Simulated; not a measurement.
# AlCu3(100) (Pm-3m bulk, slab 13 Å thick): what a tunnelling microscope would see, part 2 of 2

Aim: relax AlCu3(100) (Pm-3m bulk, slab 13 Å thick), then simulate its STM images at several biases.

DFT PBE, scalar-relativistic, plane waves, PAW.

## (3) Densities by energy window

The windows are in eV from the zero of bias; a denser mesh resolves them.

Contents of input.yaml:

```yaml
crystal:
  lattice:
    - [3.63737667, 0.0, 0.0]
    - [0.0, 3.63737667, 0.0]
    - [0.0, 0.0, 29.7308186221]
  atoms:
    - { symbol: Cu, position: [0.5, 0.0, 0.2858986195] }
    - { symbol: Cu, position: [0.0, 0.5, 0.2858986195] }
    - { symbol: Al, position: [0.0, 0.0, 0.3470704484] }
    - { symbol: Cu, position: [0.5, 0.5, 0.3470704484] }
    - { symbol: Cu, position: [0.5, 0.0, 0.408242267] }
    - { symbol: Cu, position: [0.0, 0.5, 0.408242267] }
    - { symbol: Al, position: [0.0, 0.0, 0.4694140855] }
    - { symbol: Cu, position: [0.5, 0.5, 0.4694140855] }
    - { symbol: Cu, position: [0.5, 0.0, 0.5326472714] }
    - { symbol: Cu, position: [0.0, 0.5, 0.5326472714] }
    - { symbol: Al, position: [0.0, 0.0, 0.5958868536] }
    - { symbol: Cu, position: [0.5, 0.5, 0.5955087927] }
    - { symbol: Cu, position: [0.5, 0.0, 0.6584315074] }
    - { symbol: Cu, position: [0.0, 0.5, 0.6584315074] }
    - { symbol: Al, position: [0.0, 0.0, 0.7217010775] }
    - { symbol: Cu, position: [0.5, 0.5, 0.7200453883] }
basis:
  ecutwfc: 420.0
  fft_grid_basis: typed
kpoints:
  mp_grid: { grid: [14, 14, 1] }
hamiltonian:
  xc: pbe
scf:
  occupations: { method: gaussian, width: 0.1 }
output:
  forces: true
  eigenvalues: true
  band_densities:
    - { e_range: [-2.0, -1.0] }
    - { e_range: [-1.0, -0.5] }
    - { e_range: [-0.5, -0.25] }
    - { e_range: [-0.25, 0.0] }
    - { e_range: [0.0, 0.25] }
    - { e_range: [0.25, 0.5] }
    - { e_range: [0.5, 1.0] }
    - { e_range: [1.0, 1.5] }
  band_residual_tolerance: 1.0e-05
  write_potential: true
  elf: true
  write_density: true
  volumetric_format: npy
efield:
  axis: 3
  dipole_correction: true
  ramp_width: 0.04
checkpoint:
  read: start.run
  write: ck
  compress: false
  write_wavefunctions: false
  write_every: 100000
```

Started as:

```sh
$ dft run input.yaml --threads 2 --pin off --max-ram 4423MiB --backend cpu --events-out ev --progress --plain --runs-dir out
```

Log:

```text
Warning: RAYON_NUM_THREADS=2 ignored (pool sized by the plan → 2); use --threads N
Engine: dft, x86_64-unknown-linux-gnu
Pseudopotentials: kind: paw
Pseudopotential: Cu, paw, valence charge 19, recommended cutoff 420 eV (normal), Cu.paw
Pseudopotential: Al, paw, valence charge 3, recommended cutoff 420 eV (normal), Al.paw
Functional definition: PBE
  parameter kappa = 0.804
  parameter beta = 0.06672455060314922
  exchange = pbe_x(kappa = kappa, mu = beta*pi^2/3)
  correlation = pbe_c(beta = beta)
Crystal: 16 atoms, lattice volume = 393.354 Å³
Basis set: ecut = 420 eV, 7651 PW (Γ), exchange–correlation on 50×50×400 points (8 copies of the dense FFT grid, shifted against one another)
Bands: 144, of which v1, the nominal top of the filled ones, is band 120 counted from 1 (119 counted from 0)
Symmetry: 8 space group operations
Space group: P4mm (ITA 99), of the structure as read, at distance tolerance 7.3e-5 Å
k-points: 36 of 196
Non-local potential: Cu, projectors of the file, l = 0: 3, l = 1: 2, l = 2: 3, l = 3: 1
Non-local potential: Al, projectors of the file, l = 0: 2, l = 1: 2, l = 2: 1
PAW form: soft (Blöchl's): semilocal exchange-correlation on the pseudo side does not see the compensation charge
PAW one-centre angular grid: Cu, 590 points (default); XC on 64 Gauss nodes
PAW one-centre angular grid: Al, 110 points (default); XC on 64 Gauss nodes
Initial density: read from a saved state, or passed on in memory by an earlier SCF of this step, an earlier step, the calling program or the single point that the run made first
Initial wavefunctions: pseudopotential atomic-orbital guess
Functional: x = pbe(κ = 0.804, μ = 0.2195149727645171), c = pbe(β = 0.06672455060314922)
iter 1 solved again at ethr=2.75e-5 eV; its pass at ethr=3.10e-3 eV (dr2=6.60e-2 eV) is discarded
SCF iter   1: F=—  HF=-81652.440151 eV  |F-HF|=—  |Δ(HF+E_count)|=         —  Δρ=1.05e-3  dr2=6.50e-2  ethr=2.75e-5  p=-0.002 e·Å  D=-6.99e-4 V/Å  ΔV_dip=0.02 eV  dr2_dipole=2.38e-2  V_vac-E_F(+/−)=4.48/4.46 eV  ⟨swp⟩=4.5  Hψ=35279  notcnv=0  defer=3
efield: sawtooth ramp at fractional position 0.9800 (handed on by an earlier solve), width 0.0400; the density the first Hamiltonian is built on has a dipole p = -0.002 e·Å; the dipole correction subtracts the counter field D = -6.99e-4 V/Å, which shifts the + side's vacuum level by +0.02 eV against the − side's; the planar-averaged density in the ramp window peaks in size at 5.9e-6 e/Å³
preconditioner: auto → LDOS  [metal: Δε(μ)=0.046 eV  Ē_g=7.894 eV  σ=0.100 eV  W_gap=0.26  n_scr=110 (ndim 8)  ℏωp=22.5 eV  f_vac=0.463  D(μ)=4.90/eV (n_scr^D=14)  β→1.0]
SCF iter   2: F=—  HF=-81652.438198 eV  |F-HF|=—  |Δ(HF+E_count)|=   1.95e-3  Δρ=1.05e-3  dr2=9.41e-3  ethr=2.71e-5  p=-0.004 e·Å  D=-1.62e-3 V/Å  ΔV_dip=0.05 eV  dr2_dipole=3.35e-3  V_vac-E_F(+/−)=4.49/4.45 eV  ⟨swp⟩=1.9  Hψ=5789  notcnv=0  defer=24
SCF iter   3: F=—  HF=-81652.438190 eV  |F-HF|=—  |Δ(HF+E_count)|=   7.85e-6  Δρ=1.25e-3  dr2=3.81e-3  ethr=3.92e-6  p=-0.004 e·Å  D=-1.74e-3 V/Å  ΔV_dip=0.05 eV  dr2_dipole=1.66e-6  V_vac-E_F(+/−)=4.49/4.44 eV  ⟨swp⟩=2.1  Hψ=8984  notcnv=0  defer=32
SCF iter   4: F=—  HF=-81652.437491 eV  |F-HF|=—  |Δ(HF+E_count)|=   6.99e-4  Δρ=1.27e-4  dr2=4.99e-5  ethr=1.59e-6  p=-0.004 e·Å  D=-1.71e-3 V/Å  ΔV_dip=0.05 eV  dr2_dipole=1.02e-6  V_vac-E_F(+/−)=4.49/4.44 eV  ⟨swp⟩=2.0  Hψ=8224  notcnv=0  defer=32
SCF iter   5: F=—  HF=-81652.436994 eV  |F-HF|=—  |Δ(HF+E_count)|=   4.97e-4  Δρ=1.00e-4  dr2=2.75e-5  ethr=2.08e-8  p=-0.004 e·Å  D=-1.89e-3 V/Å  ΔV_dip=0.06 eV  dr2_dipole=3.00e-6  V_vac-E_F(+/−)=4.50/4.44 eV  ⟨swp⟩=3.0  Hψ=10977  notcnv=0  defer=32
SCF iter   6: F=—  HF=-81652.436997 eV  |F-HF|=—  |Δ(HF+E_count)|=   2.59e-6  Δρ=5.04e-5  dr2=7.10e-6  ethr=1.14e-8  p=-0.004 e·Å  D=-1.95e-3 V/Å  ΔV_dip=0.06 eV  dr2_dipole=6.48e-7  V_vac-E_F(+/−)=4.50/4.44 eV  ⟨swp⟩=2.0  Hψ=6910  notcnv=0  defer=32
SCF iter   7: F=—  HF=-81652.436998 eV  |F-HF|=—  |Δ(HF+E_count)|=   9.94e-7  Δρ=9.32e-6  dr2=4.07e-7  ethr=2.96e-9  p=-0.004 e·Å  D=-2.01e-3 V/Å  ΔV_dip=0.06 eV  dr2_dipole=2.32e-7  V_vac-E_F(+/−)=4.50/4.44 eV  ⟨swp⟩=2.0  Hψ=7260  notcnv=0  defer=32
SCF iter   8: F=—  HF=-81652.436998 eV  |F-HF|=—  |Δ(HF+E_count)|=   1.95e-7  Δρ=8.61e-6  dr2=2.40e-7  ethr=4.17e-11  p=-0.004 e·Å  D=-2.04e-3 V/Å  ΔV_dip=0.06 eV  dr2_dipole=3.35e-8  V_vac-E_F(+/−)=4.50/4.44 eV  ⟨swp⟩=24.3  Hψ=50495  notcnv=0
SCF iter   9: F=-81652.436998 eV  HF=-81652.436998 eV  |F-HF|=6.12e-8  |Δ(HF+E_count)|=   7.84e-8  Δρ=4.37e-6  dr2=6.85e-8  ethr=4.17e-11  p=-0.004 e·Å  D=-2.06e-3 V/Å  ΔV_dip=0.06 eV  dr2_dipole=1.00e-8  V_vac-E_F(+/−)=4.50/4.44 eV  ⟨swp⟩=16.3  Hψ=42319  notcnv=0
SCF 1 converged in 9 iterations: F = -81652.436998 eV  dr2 = 6.85e-8
WARN: The output density's exchange-correlation potential varies sharply where the density is thin. Do not read a vacuum level from v_tot or v_xc, or from such a field of the output density. On a cell that repeats whose density bears no net charge and no dipole along the vacuum's axis use v_es (v_loc + v_h of the components); under efield.dipole_correction with no amplitude use v_es + v_field, which holds any external_charges[].barrier, or the levels of the report's work_function block, which leave it out; under a non-zero efield.amplitude the vacuum is tilted and has no level; on a cell that repeats and bears such a dipole with no correction it is tilted too, and efield.dipole_correction with no amplitude gives each side of its ramp a level where efield: is served; in a cell that repeats whose density bears a net charge (total_charge, or a fill off its count) it is curved and has none; of a slab under crystal.periodic whose density bears no net charge use v_es, which has a level on each side, short of where the two are joined; of another it falls or rises all the way out and has none; of a slab beside external_charges read slab_vacuum_level instead, which it has where they leave it neutral. The grid or the basis barely resolves most such structure, and the values can differ between equally converged runs; as a rule a tighter scf.convergence.dr2_threshold does not remove it. Where the density itself ripples (under the LDA too) a higher basis.ecutwfc lessens it. The files hold the spikes' plane waves up to the density's cutoff. Files: v_tot_of_output_density and the like, and their columns of v_z.tsv (output.write_potential); v_xc_of_output_density and the like, and their columns of v_comp_z.tsv (output.write_potential_components). Measured: with its Gaussian average of σ = 0.25 Å subtracted twice, the exchange-correlation potential is over 0.1 eV at 46 of the grid points where the equally averaged density (valence and model cores) is under 1e-3 e/Å³, and 0.202 eV at the most among them, at an averaged density of 9.5e-9 e/Å³. See output.write_potential in the manual, Limitations
SCF converged after 9 iterations
Free energy (F): -81652.436998 eV
Harris-Foulkes:  -81652.436998 eV  (|F-HF|=6.12e-8)
Internal energy: -81652.412705 eV  (E = F + TS)
E sigma→0 (E₀):  -81652.424851 eV
Entropy (-TS):   -0.024293 eV (-1.518 meV/atom)
Fermi energy:    5.341081 eV
Dipole field:    D = -0.002160 V/Å  (p = -0.004694 e·Å, saw-weighted, corrected)
Work function:   Φ+ = 4.4989 eV   Φ− = 4.4347 eV
Levels:          The Fermi level and band energies are counted from a zero that moves with the ramp; work functions are not
--- Per-component energies (eV) ---
  E_band       = -6996.411267
  E_kinetic    = 3693.084407
  E_local      = -556550.630933  (includes V_loc(G=0)·N_el)
  E_nonlocal   = 4709.869105
  E_hartree    = 274041.294511
  E_xc         = -1235.190288
  E_vxc        = -1504.655018  (∫ρ·V_xc dr)
  E_paw        = -21818.085856  (= ΣΔE_a)
  E_vpaw       = -5426.510703  (= ΣTr[D̂ρ^β])
  E_aug_tail   = 0.003374  (compensation charges beyond the density's cutoff)
  E_efield     = 0.000005  (sawtooth field / dipole correction)
  E_vefield    = -0.093133  (∫n·V_field dr)
  E_ewald      = 215507.242971
  E_smearing   = -0.024293  (= −TS)
  E_closure    = 0.000000  (closes the sum)
  Σ components = -81652.436998   (vs F -81652.436998, Δ=0.00e0)
--- Forces (eV/Å), atoms counted from 1 ---
  atom   1  Cu    -0.00000000     0.00000000     0.12554626
  atom   2  Cu     0.00000000     0.00000000     0.12554626
  atom   3  Al     0.00000000     0.00000000    -0.45547125
  atom   4  Cu     0.00000000     0.00000000    -0.18015610
  atom   5  Cu    -0.00000000     0.00000000    -0.04050736
  atom   6  Cu    -0.00000000     0.00000000    -0.04050736
  atom   7  Al     0.00000000     0.00000000     0.27901308
  atom   8  Cu    -0.00000000     0.00000000     0.20348372
  atom   9  Cu     0.00000000     0.00000000    -0.01141345
  atom  10  Cu     0.00000000     0.00000000    -0.01141345
  atom  11  Al     0.00000000     0.00000000    -0.06187714
  atom  12  Cu    -0.00000000     0.00000000     0.00672477
  atom  13  Cu     0.00000000     0.00000000    -0.01885323
  atom  14  Cu    -0.00000000     0.00000000    -0.01885323
  atom  15  Al     0.00000000     0.00000000     0.07243209
  atom  16  Cu    -0.00000000     0.00000000     0.02626328
  max |Σ_I F_I| component: 4.31e-5 eV/Å
--- Band table (eV; the first three rows and the last of 36) ---
  k-point 0: bands = ["-107.8421", "-107.8335", "-107.7839", "-107.7601", "-107.7399", "-107.7308", "-107.7227", "-107.7050", "-107.6969", "-107.5822", "-107.1038", "-107.0955", "-65.2526", "-65.2478", "-65.2478", "-65.2406", "-65.1925", "-65.1925", "-65.1683", "-65.1683", "-65.1528", "-65.1528", "-65.1345", "-65.1345", "-65.1344", "-65.1216", "-65.1164", "-65.1137", "-65.1137", "-65.1070", "-65.1070", "-65.1004", "-65.0651", "-65.0411", "-65.0292", "-65.0292", "-65.0244", "-65.0066", "-65.0066", "-64.9898", "-64.9898", "-64.8323", "-64.5175", "-64.5175", "-64.4877", "-64.4792", "-64.4317", "-64.4317", "-5.0976", "-4.6416", "-3.8487", "-2.9349", "-1.5450", "-0.4548", "0.0826", "0.1601", "0.4946", "0.5890", "0.6477", "0.6897", "0.8571", "0.8571", "0.8714", "0.9322", "0.9872", "0.9872", "0.9915", "1.1175", "1.1175", "1.1306", "1.2428", "1.3219", "1.5647", "1.5776", "1.5776", "1.5896", "1.9595", "1.9595", "1.9864", "2.0990", "2.1171", "2.1623", "2.1623", "2.2092", "2.2375", "2.2724", "2.2724", "2.3631", "2.3631", "2.4469", "2.4992", "2.6407", "2.6407", "2.6431", "2.6883", "2.7811", "2.8228", "2.8733", "2.8865", "2.9012", "2.9012", "2.9388", "2.9835", "3.0604", "3.1501", "3.1501", "3.2895", "3.3009", "3.3078", "3.3502", "3.3502", "3.3891", "3.4228", "3.5552", "3.9689", "4.3621", "5.2730", "5.4809", "5.4809", "6.2114", "6.2114", "7.3178", "7.3178", "8.4917", "8.4917", "9.1588", "9.4676", "9.8199", "9.9420", "10.0196", "10.0196", "10.0910", "10.1482", "10.3047", "10.4879", "10.6575", "10.7276", "10.8170", "11.1088", "11.5718", "11.5718", "11.8173", "12.1847", "12.4560"]
[... 3 lines left out ...]
--- Band densities, each state counted as filled ---
  window                                       electrons  max residual (eV)  cut levels
  e_range: [-2, -1]                             7.826531             3.4e-9           0
  e_range: [-1, -0.5]                           3.285714             3.3e-9           0
  e_range: [-0.5, -0.25]                        1.632653             3.0e-9           0
  e_range: [-0.25, 0]                           1.438776             5.0e-9           0
  e_range: [0, 0.25]                            1.244898             3.3e-6           0
  e_range: [0.25, 0.5]                          1.112245             3.5e-6           0
  e_range: [0.5, 1]                             2.408163             3.5e-6           0
  e_range: [1, 1.5]                             2.071429             2.7e-6           0
```

Run time: 3.1 min. Hardware: 2 threads of Intel Xeon Platinum 8259CL at 2.50GHz (Skylake/Cascade Lake), shared host; peak memory 1.9 GiB.

Read from this run: work function 4.50 eV (top face), 4.43 eV (bottom face).

band_densities.tsv:

```
# window	n_electrons	max_residual_ev	n_cut_levels
# fermi_ev = 5.341081
# range_zeros_ev = 5.341081
# range_zeros_ev: from where a range's energies are measured, in spin up and in spin down where the run solves two channels
e_range_-2_-1	7.826531	3.432e-9	0
e_range_-1_-0.5	3.285714	3.268e-9	0
e_range_-0.5_-0.25	1.632653	2.992e-9	0
e_range_-0.25_0	1.438776	5.010e-9	0
e_range_0_0.25	1.244898	3.330e-6	0
e_range_0.25_0.5	1.112245	3.514e-6	0
e_range_0.5_1	2.408163	3.475e-6	0
e_range_1_1.5	2.071429	2.738e-6	0
```

## (4) Tersoff–Hamann images

Simulated STM (Tersoff–Hamann, s-wave tip, no tip–sample forces).

Images at several biases, each described by its contrast.

```csv
bias,set point (e/Å³),corrugation,brightest over
−2.00 V,6.9 × 10⁻⁴,5 pm,top Al atoms
−1.00 V,5.1 × 10⁻⁴,8 pm,top Al atoms
−0.50 V,2.9 × 10⁻⁴,9 pm,top Al atoms
−0.25 V,1.7 × 10⁻⁴,10 pm,top Al atoms
+0.25 V,1.3 × 10⁻⁴,11 pm,top Al atoms
+0.50 V,2.7 × 10⁻⁴,16 pm,top Al atoms
+1.00 V,5.5 × 10⁻⁴,33 pm,top Al atoms
+1.50 V,9.2 × 10⁻⁴,25 pm,top Al atoms
```

The slab has states at the Fermi level, though not all of them need reach the top face. Its work function (top face) is 4.50 eV.

Constant-current image at a set point of 1.9 × 10⁻⁵ e/Å³, bias −0.25 V (filled states), over one surface cell. Columns run along a, rows up along b; exposed atoms at Al (0.00, 0.00), Cu (0.50, 0.50), Cu (0.00, 0.50), Cu (0.50, 0.00).

Ten even steps from ' ' (0.00 pm) to '@' (4.52 pm):
```
@@@@%%##**++--::::..::::--++**##%%@@
@@%%%%##**==--::......::--==**##%%%%
%%####**++==--::......::--==++**####
******++==--::..........::--==++****
++++====--::....      ....::--====++
--------::....          ....::------
::::::::....              ....::::::
::::......                  ......::
..........                  ........
::::......                  ......::
::::::::....              ....::::::
--------::....          ....::------
++++====--::....      ....::--====++
******++==--::..........::--==++****
%%####**++==--::......::--==++**####
@@%%%%##**==--::......::--==**##%%%%
@@@@%%##**++--::::..::::--++**##%%@@
@@@@@@%%**++--::::..::::--++**%%@@@@
```

The brightest spots lie over the top Al atoms; the darkest points are over the top Cu atoms. The corrugation is 5 pm at a mean tip height of 4.0 Å. So weak a contrast depends on the k-mesh and on the tip.

Constant-current image at a set point of 1.4 × 10⁻⁵ e/Å³, bias +0.25 V (empty states), over one surface cell. Columns run along a, rows up along b; exposed atoms at Al (0.00, 0.00), Cu (0.50, 0.50), Cu (0.00, 0.50), Cu (0.50, 0.00).

Values in pm, 9 rows by 9 columns:
```
4.97 4.49 3.23 1.74 0.73 0.73 1.74 3.23 4.49
4.03 3.63 2.59 1.37 0.56 0.56 1.37 2.59 3.63
2.54 2.27 1.60 0.82 0.31 0.31 0.82 1.60 2.27
1.17 1.03 0.70 0.33 0.10 0.10 0.33 0.70 1.03
0.61 0.53 0.34 0.14 0.02 0.02 0.14 0.34 0.53
1.17 1.03 0.70 0.33 0.10 0.10 0.33 0.70 1.03
2.54 2.27 1.60 0.82 0.31 0.31 0.82 1.60 2.27
4.03 3.63 2.59 1.37 0.56 0.56 1.37 2.59 3.63
4.97 4.49 3.23 1.74 0.73 0.73 1.74 3.23 4.49
```

The brightest spots lie over the top Al atoms; the darkest points are over the top Cu atoms. The corrugation is 5 pm at a mean tip height of 4.0 Å. So weak a contrast depends on the k-mesh and on the tip.

## (5) More from the same densities

Decay of the current with height.

Near 4 Å the plane average falls as exp(−2.26 z/Å), a factor of 9.6 per ångström, which gives an apparent barrier of 4.9 eV (0.952 eV Å² times the slope squared). The vacuum level lies 4.50 eV above zero bias. 

Shares of each window's states by atomic plane (%), top plane first:

| window (eV) | states | 1 AlCu | 2 Cu2 | 3 AlCu | 4 Cu2 | 5 AlCu | 6 Cu2 | 7 AlCu | 8 Cu2 |
| --- | --- | --- | --- | --- | --- | --- | --- | --- | --- |
| -2 to -1 | 7.83 | 9 | 9 | 7 | 10 | 7 | 10 | 10 | 39 |
| -1 to -0.5 | 3.29 | 12 | 13 | 10 | 13 | 11 | 13 | 10 | 18 |
| -0.5 to -0.25 | 1.63 | 16 | 13 | 12 | 12 | 12 | 11 | 9 | 14 |
| -0.25 to +0 | 1.44 | 14 | 12 | 12 | 12 | 11 | 13 | 11 | 14 |
| +0 to +0.25 | 1.24 | 14 | 12 | 10 | 11 | 12 | 12 | 12 | 18 |
| +0.25 to +0.5 | 1.11 | 17 | 12 | 13 | 10 | 11 | 11 | 11 | 16 |
| +0.5 to +1 | 2.41 | 19 | 11 | 11 | 10 | 11 | 11 | 12 | 15 |
| +1 to +1.5 | 2.07 | 25 | 12 | 12 | 9 | 10 | 9 | 10 | 13 |

## (6) Outcome

The summary covers parts 1 to 2.

| quantity | value |
| --- | --- |
| work function, top face | 4.50 eV |
| gap of the slab on its mesh | none (metal) |
| corrugation at −0.25 V, tip 4.0 Å up | 5 pm |
| corrugation at +0.25 V, tip 4.0 Å up | 5 pm |

What this shows: At −0.25 V the brightest spots lie over the top Al atoms; the darkest points are over the top Cu atoms. At +0.25 V the brightest spots lie over the top Al atoms; the darkest points are over the top Cu atoms. The model has an s-wave tip and no tip-sample forces.
